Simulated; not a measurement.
# ClFOSW: one molecule under many settings

How do the results and run time of ClFOSW respond when the settings are drawn wide?

The runs use an electronic-structure code, Gaussian basis; the settings change from run to run.

## (1) The geometry

The geometry comes from an earlier relaxation with PBE0-D4 in a triple-zeta def2 set; it is a stationary point. W takes a core potential in def2 sets; no spin-orbit term is included.

SMILES `[O]=[W]([F])(=[S])[Cl]`, 5 atoms, charge 0, spin multiplicity 1.

Atoms are counted from 1 here; the program's logs count them from 0.

Bond lengths: O1–W2 1.688 Å, W2–F3 1.846 Å, W2–S4 2.119 Å, W2–Cl5 2.247 Å. Angles: O1–W2–F3 109.3°, O1–W2–S4 107.5°, O1–W2–Cl5 108.4°, F3–W2–S4 109.4°, F3–W2–Cl5 113.2°, S4–W2–Cl5 108.9°.

## (2) SVWN5/def2-mTZVPP

This run has multiplicity 3, restricted open-shell orbitals, finite nuclei, a point charge of 2.00 e beside it, high accuracy.

Input file in.yaml:

```yaml
crystal:
  periodic: [false, false, false]
  atoms:
    - {symbol: O, position_ang: [-0.351179, -0.512547, 1.622846]}
    - {symbol: W, position_ang: [0.070454, -0.064574, 0.051301]}
    - {symbol: F, position_ang: [1.777775, -0.663208, -0.315747]}
    - {symbol: S, position_ang: [-1.302524, -0.997493, -1.266409]}
    - {symbol: Cl, position_ang: [-0.144628, 2.164123, -0.133291]}
basis:
  gaussian: {orbitals: def2-mTZVPP, nuclear_model: gaussian, point_charges: [{charge: 2.00, position_ang: [5.728, -0.541, -0.761]}]}
magnetization: {spin_polarized: false, initial_magnetization: 2}
hamiltonian: {xc: {name: SVWN5}}
accuracy: high
output: {forces: true}
```

Started as:

```sh
> dft run in.yaml --threads 4 --pin off --events-out ev --progress --plain --max-ram 10444MiB
```

Output (excerpt; [...] marks lines left out):

```text
Functional definition: SVWN5
  name "SVWN5"
  cite "Dirac, Proc. Camb. Phil. Soc. 26, 376 (1930) doi:10.1017/S0305004100016108"
  cite "Slater, Phys. Rev. 81, 385 (1951) doi:10.1103/PhysRev.81.385"
  cite "Vosko, Wilk & Nusair, Can. J. Phys. 58, 1200 (1980) doi:10.1139/p80-159"
[...]
2586 factors; integrals over basis functions are off by at most 3.8e-9 eV
[...]
mean field -29841.83678559 eV, -1096.6672743468 hartree, gradient 2.7e-8 eV, S^2 2.000000; 8 other end points of the search recorded, 0 dependent functions left out
[...]
reference -29841.83678885 eV, -1096.6672744668 hartree; 33, 31 occupied and 105, 107 virtual orbitals, 2586 factors
Total energy: -29841.83678885 eV, -1096.6672744668 hartree
Atom 0 at    -0.351179    -0.512547     1.622846 Å, force    -0.477707    -0.406358     1.838352 eV/Å
Atom 1 at     0.070454    -0.064574     0.051301 Å, force     0.039082     1.873419     1.188002 eV/Å
Atom 2 at     1.777775    -0.663208    -0.315747 Å, force     3.038443    -0.638372    -0.712340 eV/Å
Atom 3 at    -1.302524    -0.997493    -1.266409 Å, force    -2.324563    -1.448277    -2.249630 eV/Å
Atom 4 at    -0.144628     2.164123    -0.133291 Å, force     0.064503     0.631045    -0.123973 eV/Å
Dipole moment:    -0.717055    -0.003359    -0.256737 e Å
```

It took 10 s on 4 threads of Arm Neoverse V2, shared host; peak memory 0.57 GiB.

Largest force 3.544 eV/Å, dipole 3.66 D.

## (3) B97/def2-SVP

Changes to in.yaml since step 2:

```diff
@@ -9,6 +9,4 @@
 basis:
-  gaussian: {orbitals: def2-mTZVPP, nuclear_model: gaussian, point_charges: [{charge: 2.00, position_ang: [5.728, -0.541, -0.761]}]}
-magnetization: {spin_polarized: false, initial_magnetization: 2}
-hamiltonian: {xc: {name: SVWN5}}
-accuracy: high
+  gaussian: {orbitals: def2-SVP}
+hamiltonian: {xc: {name: B97}}
 output: {forces: true}
```

Same command.

Output (excerpt; [...] marks lines left out):

```text
Functional definition: B97
  name "B97"
  cite "Becke, J. Chem. Phys. 107, 8554 (1997) doi:10.1063/1.475007"
[...]
      + integral(e_c_pw_opposite_spin*poly(b97_u_opposite, cos0, cos1, cos2))
885 factors; integrals over basis functions are off by at most 9.9e-4 eV
[...]
mean field -29937.64015841 eV, -1100.1879833601 hartree, gradient 2.4e-5 eV, S^2 0.000000; 0 other end points of the search recorded, 0 dependent functions left out
[...]
reference -29937.64019716 eV, -1100.1879847842 hartree; 32, 32 occupied and 64, 64 virtual orbitals, 885 factors
Total energy: -29937.64019716 eV, -1100.1879847842 hartree
Atom 0 at    -0.351179    -0.512547     1.622846 Å, force    -0.221818    -0.199104     0.572062 eV/Å
Atom 1 at     0.070454    -0.064574     0.051301 Å, force     0.248356     0.176892     0.039368 eV/Å
Atom 2 at     1.777775    -0.663208    -0.315747 Å, force     0.569915    -0.250247    -0.139454 eV/Å
Atom 3 at    -1.302524    -0.997493    -1.266409 Å, force    -0.494240    -0.339742    -0.423297 eV/Å
Atom 4 at    -0.144628     2.164123    -0.133291 Å, force    -0.102213     0.612201    -0.048678 eV/Å
Dipole moment:     0.138177     0.221584    -0.117030 e Å
```

It took 2.7 s on 4 threads of Arm Neoverse V2, shared host.

Largest force 0.734 eV/Å, dipole 1.37 D.

## (4) PBE0/def2-TZVPP

This run has D3(BJ) with three-body dispersion.

Changes to in.yaml since step 3:

```diff
@@ -9,4 +9,4 @@
 basis:
-  gaussian: {orbitals: def2-SVP}
-hamiltonian: {xc: {name: B97}}
+  gaussian: {orbitals: def2-TZVPP}
+hamiltonian: {xc: {name: PBE0}, dispersion: d3bjatm}
 output: {forces: true}
```

Launched as before.

Output (excerpt; [...] marks lines left out):

```text
Functional definition: PBE0
  name "PBE0"
  cite "Adamo & Barone, J. Chem. Phys. 110, 6158 (1999) doi:10.1063/1.478522"
  cite "Perdew, Burke & Ernzerhof, Phys. Rev. Lett. 77, 3865 (1996) doi:10.1103/PhysRevLett.77.3865"
  parent pbe
[...]
1347 factors; their error is unknown
[...]
mean field -29943.76403978 eV, -1100.4130318498 hartree, gradient 5.4e-5 eV, S^2 0.000000; 0 other end points of the search recorded, 0 dependent functions left out
[...]
reference -29943.76406760 eV, -1100.4130328722 hartree; 32, 32 occupied and 170, 170 virtual orbitals, 1347 factors
Total energy: -29943.92066873 eV, -1100.4187878573 hartree
Atom 0 at    -0.351179    -0.512547     1.622846 Å, force     0.048070     0.050354    -0.171520 eV/Å
Atom 1 at     0.070454    -0.064574     0.051301 Å, force     0.033882    -0.091705     0.156432 eV/Å
Atom 2 at     1.777775    -0.663208    -0.315747 Å, force    -0.085964     0.032106     0.017273 eV/Å
Atom 3 at    -1.302524    -0.997493    -1.266409 Å, force     0.003929     0.004448     0.000323 eV/Å
Atom 4 at    -0.144628     2.164123    -0.133291 Å, force     0.000083     0.004798    -0.002509 eV/Å
Dipole moment:     0.125306     0.223616    -0.135740 e Å
```

It took 2.9 s on 4 threads of Arm Neoverse V2, shared host; peak memory 0.57 GiB.

Largest force 0.185 eV/Å, dipole 1.39 D.

## (5) HSE06/def2-TZVPP

This run has atoms shaken by 0.03 Å, high accuracy.

Input file in.yaml:

```yaml
crystal:
  periodic: [false, false, false]
  atoms:
    - {symbol: O, position_ang: [-0.385098, -0.469388, 1.588919]}
    - {symbol: W, position_ang: [0.072307, -0.004897, 0.080425]}
    - {symbol: F, position_ang: [1.767245, -0.626302, -0.328512]}
    - {symbol: S, position_ang: [-1.301636, -0.927714, -1.303715]}
    - {symbol: Cl, position_ang: [-0.126453, 2.195983, -0.131554]}
basis:
  gaussian: {orbitals: def2-TZVPP}
hamiltonian: {xc: {name: HSE06}}
accuracy: high
```

Launched as before.

Output (excerpt; [...] marks lines left out):

```text
Functional definition: HSE06
  name "HSE06"
  cite "Heyd, Scuseria & Ernzerhof, J. Chem. Phys. 118, 8207 (2003) doi:10.1063/1.1564060"
  cite "Krukau, Vydrov, Izmaylov & Scuseria, J. Chem. Phys. 125, 224106 (2006) doi:10.1063/1.2404663"
  cite "Heyd & Scuseria, J. Chem. Phys. 120, 7274 (2004) doi:10.1063/1.1668634"
  cite "Ernzerhof & Perdew, J. Chem. Phys. 109, 3313 (1998) doi:10.1063/1.476928"
  cite "Perdew, Burke & Ernzerhof, Phys. Rev. Lett. 77, 3865 (1996) doi:10.1103/PhysRevLett.77.3865"
  parent pbe
[...]
  # The whole range is PBE's own exchange, as in plane waves. The composition of these papers is wPBEh.
[...]
3257 factors; integrals over basis functions are off by at most 5.4e-9 eV
103 factors; integrals over basis functions are off by at most 1.4e-9 eV
[...]
mean field -29943.07471925 eV, -1100.3876997876 hartree, gradient 5.7e-8 eV, S^2 0.000000; 0 other end points of the search recorded, 0 dependent functions left out
reference -29943.07472291 eV, -1100.3876999218 hartree; 32, 32 occupied and 170, 170 virtual orbitals, 3257 factors
Total energy: -29943.07472291 eV, -1100.3876999218 hartree
```

Run time: 9 s. Hardware: 4 threads of Arm Neoverse V2, shared host; peak memory 1.1 GiB.

## (6) SPW92/ANO-RCC-VTZP

This run has unrestricted orbitals, high accuracy.

Input file in.yaml:

```yaml
crystal:
  periodic: [false, false, false]
  atoms:
    - {symbol: O, position_ang: [-0.351179, -0.512547, 1.622846]}
    - {symbol: W, position_ang: [0.070454, -0.064574, 0.051301]}
    - {symbol: F, position_ang: [1.777775, -0.663208, -0.315747]}
    - {symbol: S, position_ang: [-1.302524, -0.997493, -1.266409]}
    - {symbol: Cl, position_ang: [-0.144628, 2.164123, -0.133291]}
basis:
  gaussian: {orbitals: ANO-RCC-VTZP}
magnetization: {spin_polarized: true, initial_magnetization: 0}
hamiltonian: {xc: {name: SPW92}}
accuracy: high
output: {forces: true}
```

Same command.

Output (excerpt; [...] marks lines left out):

```text
Functional definition: SPW92
  name "SPW92"
  cite "Dirac, Proc. Camb. Phil. Soc. 26, 376 (1930) doi:10.1017/S0305004100016108"
  cite "Slater, Phys. Rev. 81, 385 (1951) doi:10.1103/PhysRev.81.385"
  cite "Perdew & Wang, Phys. Rev. B 45, 13244 (1992) doi:10.1103/PhysRevB.45.13244"
[...]
4262 factors; integrals over basis functions are off by at most 5.8e-9 eV
[...]
mean field -467152.48049089 eV, -17167.5370107163 hartree, gradient 4.7e-8 eV, S^2 0.000000; 0 other end points of the search recorded, 0 dependent functions left out
[...]
reference -467152.48049575 eV, -17167.5370108948 hartree; 62, 62 occupied and 170, 170 virtual orbitals, 4262 factors
Total energy: -467152.48049575 eV, -17167.5370108948 hartree
Relativity: scalar
Atom 0 at    -0.351179    -0.512547     1.622846 Å, force    -0.004493    -0.003097    -0.096463 eV/Å
Atom 1 at     0.070454    -0.064574     0.051301 Å, force     0.387471     0.327200    -0.268297 eV/Å
Atom 2 at     1.777775    -0.663208    -0.315747 Å, force    -0.582512     0.152327     0.120568 eV/Å
Atom 3 at    -1.302524    -0.997493    -1.266409 Å, force     0.179167     0.116487     0.196132 eV/Å
Atom 4 at    -0.144628     2.164123    -0.133291 Å, force     0.020368    -0.592918     0.048060 eV/Å
Dipole moment:     0.077536     0.226378    -0.154711 e Å
```

Wall time 4 min (4 threads of Arm Neoverse V2, shared host); peak memory 1.9 GiB.

Largest force 0.614 eV/Å, dipole 1.37 D, ⟨S²⟩ 0.000.

## (7) wB97X/ANO-RCC-VTZP

This run has finite nuclei, relativity set to scalar, the search for lower states set to off.

Changes to in.yaml since step 6:

```diff
@@ -9,6 +9,5 @@
 basis:
-  gaussian: {orbitals: ANO-RCC-VTZP}
-magnetization: {spin_polarized: true, initial_magnetization: 0}
-hamiltonian: {xc: {name: SPW92}}
-accuracy: high
+  gaussian: {orbitals: ANO-RCC-VTZP, nuclear_model: gaussian}
+hamiltonian: {xc: {name: wB97X}, pseudopotentials: {relativity: scalar}}
+scf: {lower_state_search: off}
 output: {forces: true}
```

Same command.

Output (excerpt; [...] marks lines left out):

```text
Functional definition: wB97X
  name "wB97X"
  cite "Chai & Head-Gordon, J. Chem. Phys. 128, 084106 (2008) doi:10.1063/1.2834918"
  cite "Becke, J. Chem. Phys. 107, 8554 (1997) doi:10.1063/1.475007"
[...]
  # The coefficients of nought are those of the uniform gas.
[...]
      + exact_x_lr(omega)
[...]
      + integral(e_c_pw_opposite_spin*poly(b97_u_opposite, 1, cos1, cos2, cos3, cos4))
[...]
1766 factors; integrals over basis functions are off by at most 7.1e-4 eV
291 factors; integrals over basis functions are off by at most 1.4e-5 eV
[...]
mean field -467504.32175577 eV, -17180.4669387140 hartree, gradient 4.2e-6 eV, S^2 0.000000; 0 other end points of the search recorded, 0 dependent functions left out
[...]
reference -467504.32170179 eV, -17180.4669367301 hartree; 62, 62 occupied and 170, 170 virtual orbitals, 1766 factors
Total energy: -467504.32170179 eV, -17180.4669367301 hartree
Relativity: scalar
Atom 0 at    -0.351179    -0.512547     1.622846 Å, force     0.294518     0.265329    -0.805278 eV/Å
Atom 1 at     0.070454    -0.064574     0.051301 Å, force    -0.602694    -0.565442     0.403162 eV/Å
Atom 2 at     1.777775    -0.663208    -0.315747 Å, force    -0.166783     0.124488     0.058909 eV/Å
Atom 3 at    -1.302524    -0.997493    -1.266409 Å, force     0.398659     0.256375     0.329586 eV/Å
Atom 4 at    -0.144628     2.164123    -0.133291 Å, force     0.076301    -0.080750     0.013622 eV/Å
Dipole moment:     0.115112     0.227320    -0.136530 e Å
Checks for a lower state left out: stability, starts, cluster_reference, orbital_swaps, neighbouring_geometries, increment
```

Wall time 32 s (4 threads of Arm Neoverse V2, shared host); peak memory 1.2 GiB.

Largest force 0.920 eV/Å, dipole 1.39 D.

## (8) SPW92/x2c-TZVPPall

Options: unrestricted orbitals.

Changes to in.yaml since step 7:

```diff
@@ -9,5 +9,5 @@
 basis:
-  gaussian: {orbitals: ANO-RCC-VTZP, nuclear_model: gaussian}
-hamiltonian: {xc: {name: wB97X}, pseudopotentials: {relativity: scalar}}
-scf: {lower_state_search: off}
+  gaussian: {orbitals: x2c-TZVPPall}
+magnetization: {spin_polarized: true, initial_magnetization: 0}
+hamiltonian: {xc: {name: SPW92}}
 output: {forces: true}
```

The command is unchanged.

Output (excerpt; [...] marks lines left out):

```text
Functional definition: SPW92
  name "SPW92"
  cite "Dirac, Proc. Camb. Phil. Soc. 26, 376 (1930) doi:10.1017/S0305004100016108"
  cite "Slater, Phys. Rev. 81, 385 (1951) doi:10.1103/PhysRev.81.385"
  cite "Perdew & Wang, Phys. Rev. B 45, 13244 (1992) doi:10.1103/PhysRevB.45.13244"
[...]
1687 factors; their error is unknown
[...]
mean field -467157.63244850 eV, -17167.7263416661 hartree, gradient 2.6e-5 eV, S^2 0.000000; 0 other end points of the search recorded, 0 dependent functions left out
[...]
reference -467157.63250527 eV, -17167.7263437526 hartree; 62, 62 occupied and 181, 181 virtual orbitals, 1687 factors
Total energy: -467157.63250527 eV, -17167.7263437526 hartree
Relativity: scalar
Atom 0 at    -0.351179    -0.512547     1.622846 Å, force    -0.043962    -0.042131     0.060814 eV/Å
Atom 1 at     0.070454    -0.064574     0.051301 Å, force     0.415235     0.352629    -0.383539 eV/Å
Atom 2 at     1.777775    -0.663208    -0.315747 Å, force    -0.543400     0.144090     0.111031 eV/Å
Atom 3 at    -1.302524    -0.997493    -1.266409 Å, force     0.154113     0.103792     0.167915 eV/Å
Atom 4 at    -0.144628     2.164123    -0.133291 Å, force     0.018014    -0.558380     0.043778 eV/Å
Dipole moment:     0.091756     0.224888    -0.150999 e Å
```

Run time: 4.1 s. Hardware: 4 threads of Arm Neoverse V2, shared host; peak memory 0.54 GiB.

Largest force 0.666 eV/Å, dipole 1.37 D, ⟨S²⟩ 0.000.

## (9) wB97X-V/x2c-TZVPPall

Options: atoms shaken by 0.08 Å, a point charge of 2.00 e beside it, high accuracy, the search for lower states set to full.

Input file in.yaml:

```yaml
crystal:
  periodic: [false, false, false]
  atoms:
    - {symbol: O, position_ang: [-0.367078, -0.555645, 1.626768]}
    - {symbol: W, position_ang: [0.201594, -0.001348, 0.143423]}
    - {symbol: F, position_ang: [1.688010, -0.718913, -0.293742]}
    - {symbol: S, position_ang: [-1.223468, -1.081704, -1.307463]}
    - {symbol: Cl, position_ang: [-0.163676, 2.136211, -0.171813]}
basis:
  gaussian: {orbitals: x2c-TZVPPall, point_charges: [{charge: 2.00, position_ang: [6.535, 0.565, 0.375]}]}
hamiltonian: {xc: {name: wB97X-V}}
accuracy: high
scf: {lower_state_search: full}
output: {forces: true}
```

Same command.

Output (excerpt; [...] marks lines left out):

```text
Functional definition: wB97X-V
  name "wB97X-V"
  cite "Mardirossian & Head-Gordon, Phys. Chem. Chem. Phys. 16, 9904 (2014) doi:10.1039/C3CP54374A"
  cite "Becke, J. Chem. Phys. 107, 8554 (1997) doi:10.1063/1.475007"
  cite "Vydrov & Van Voorhis, J. Chem. Phys. 133, 244103 (2010) doi:10.1063/1.3521275"
[...]
      + integral(e_c_pw_opposite_spin*poly(b97_u_opposite, cos0, cos1)) + vv10(b, c)
3864 factors; integrals over basis functions are off by at most 3.3e-8 eV
460 factors; integrals over basis functions are off by at most 5.4e-9 eV
[...]
mean field -467538.85620725 eV, -17181.7360563975 hartree, gradient 6.2e-8 eV, S^2 0.000000; 3 other end points of the search recorded, 0 dependent functions left out
[...]
reference -467538.85620699 eV, -17181.7360563881 hartree; 62, 62 occupied and 181, 181 virtual orbitals, 3864 factors
Total energy: -467538.85620699 eV, -17181.7360563881 hartree
Relativity: scalar
Atom 0 at    -0.367078    -0.555645     1.626768 Å, force     0.962371     0.658026    -0.069263 eV/Å
Atom 1 at     0.201594    -0.001348     0.143423 Å, force   -10.895373    -1.961127    -1.503236 eV/Å
Atom 2 at     1.688010    -0.718913    -0.293742 Å, force     6.775041    -2.295532    -1.212322 eV/Å
Atom 3 at    -1.223468    -1.081704    -1.307463 Å, force     2.867502     2.389774     2.727377 eV/Å
Atom 4 at    -0.163676     2.136211    -0.171813 Å, force     0.260757     1.251440     0.072332 eV/Å
Dipole moment:     0.081827     0.335834    -0.046766 e Å
```

Run time: 3.4 min. Hardware: 4 threads of Arm Neoverse V2, shared host; peak memory 2.4 GiB.

Largest force 11.172 eV/Å, dipole 1.68 D.

## (10) B3LYP5/def2-SVP

Set apart from the defaults: a grid of angular degree 23, high accuracy, the search for lower states set to light.

Input file in.yaml:

```yaml
crystal:
  periodic: [false, false, false]
  atoms:
    - {symbol: O, position_ang: [-0.351179, -0.512547, 1.622846]}
    - {symbol: W, position_ang: [0.070454, -0.064574, 0.051301]}
    - {symbol: F, position_ang: [1.777775, -0.663208, -0.315747]}
    - {symbol: S, position_ang: [-1.302524, -0.997493, -1.266409]}
    - {symbol: Cl, position_ang: [-0.144628, 2.164123, -0.133291]}
basis:
  gaussian: {orbitals: def2-SVP, final_grid: {core_spheres: 8, valence_spheres: 7, degree: 23}}
hamiltonian: {xc: {name: B3LYP5}}
accuracy: high
scf: {lower_state_search: light}
```

Same command.

Output (excerpt; [...] marks lines left out):

```text
Functional definition: B3LYP5
  name "B3LYP5"
  cite "Stephens, Devlin, Chabalowski & Frisch, J. Phys. Chem. 98, 11623 (1994) doi:10.1021/j100096a001"
  cite "Becke, Phys. Rev. A 38, 3098 (1988) doi:10.1103/PhysRevA.38.3098"
  cite "Lee, Yang & Parr, Phys. Rev. B 37, 785 (1988) doi:10.1103/PhysRevB.37.785"
  cite "Vosko, Wilk & Nusair, Can. J. Phys. 58, 1200 (1980) doi:10.1139/p80-159"
[...]
1973 factors; integrals over basis functions are off by at most 4.4e-9 eV
[...]
mean field -29936.89384978 eV, -1100.1605570240 hartree, gradient 3.8e-8 eV, S^2 0.000000; 0 other end points of the search recorded, 0 dependent functions left out
reference -29936.89388961 eV, -1100.1605584877 hartree; 32, 32 occupied and 64, 64 virtual orbitals, 1973 factors
Total energy: -29936.89388961 eV, -1100.1605584877 hartree
```

Wall time 1.2 s (4 threads of Arm Neoverse V2, shared host).

## (11) All runs side by side

| level | charge | multiplicity | geometry | functions | energy (eV) | time |
| --- | --- | --- | --- | --- | --- | --- |
| SVWN5/def2-mTZVPP | 0 | 3 | relaxed, point charge | 138 | -29841.837 | 10 s |
| B97/def2-SVP | 0 | 1 | relaxed | 96 | -29937.640 | 2.7 s |
| PBE0/def2-TZVPP | 0 | 1 | relaxed | 202 | -29943.921 | 2.9 s |
| HSE06/def2-TZVPP | 0 | 1 | shaken | 202 | -29943.075 | 9 s |
| SPW92/ANO-RCC-VTZP | 0 | 1 | relaxed | 232 | -467152.480 | 4 min |
| wB97X/ANO-RCC-VTZP | 0 | 1 | relaxed | 232 | -467504.322 | 32 s |
| SPW92/x2c-TZVPPall | 0 | 1 | relaxed | 243 | -467157.633 | 4.1 s |
| wB97X-V/x2c-TZVPPall | 0 | 1 | shaken, point charge | 243 | -467538.856 | 3.4 min |
| B3LYP5/def2-SVP | 0 | 1 | relaxed | 96 | -29936.894 | 1.2 s |

## (12) Outcome

| quantity | value |
| --- | --- |
| runs | 9 |
| quickest | B3LYP5/def2-SVP, 1.2 s |
| slowest | SPW92/ANO-RCC-VTZP, 4 min |
| spread of total energies, same state and geometry | 437567.4 eV |
| dipole, same state and geometry | 1.37 to 1.39 D |

In words: Run time spans a factor of 193, from B3LYP5/def2-SVP to SPW92/ANO-RCC-VTZP. The jobs differ in tasks and options as well as level. The totals spread over 437567 eV; they can't be compared across methods or bases. Some of these runs are scalar-relativistic and others not, which shifts the totals of all-electron atoms past neon by eV; core potentials, where a basis has them, take the core out of the total altogether. At the PBE0-D4/def2-TZVP geometry and in the same state, runs without warnings or point charges leave forces up to 0.92 eV/Å (wB97X/ANO-RCC-VTZP). At that geometry and state the dipole changes by 2 % between the lowest and highest value.
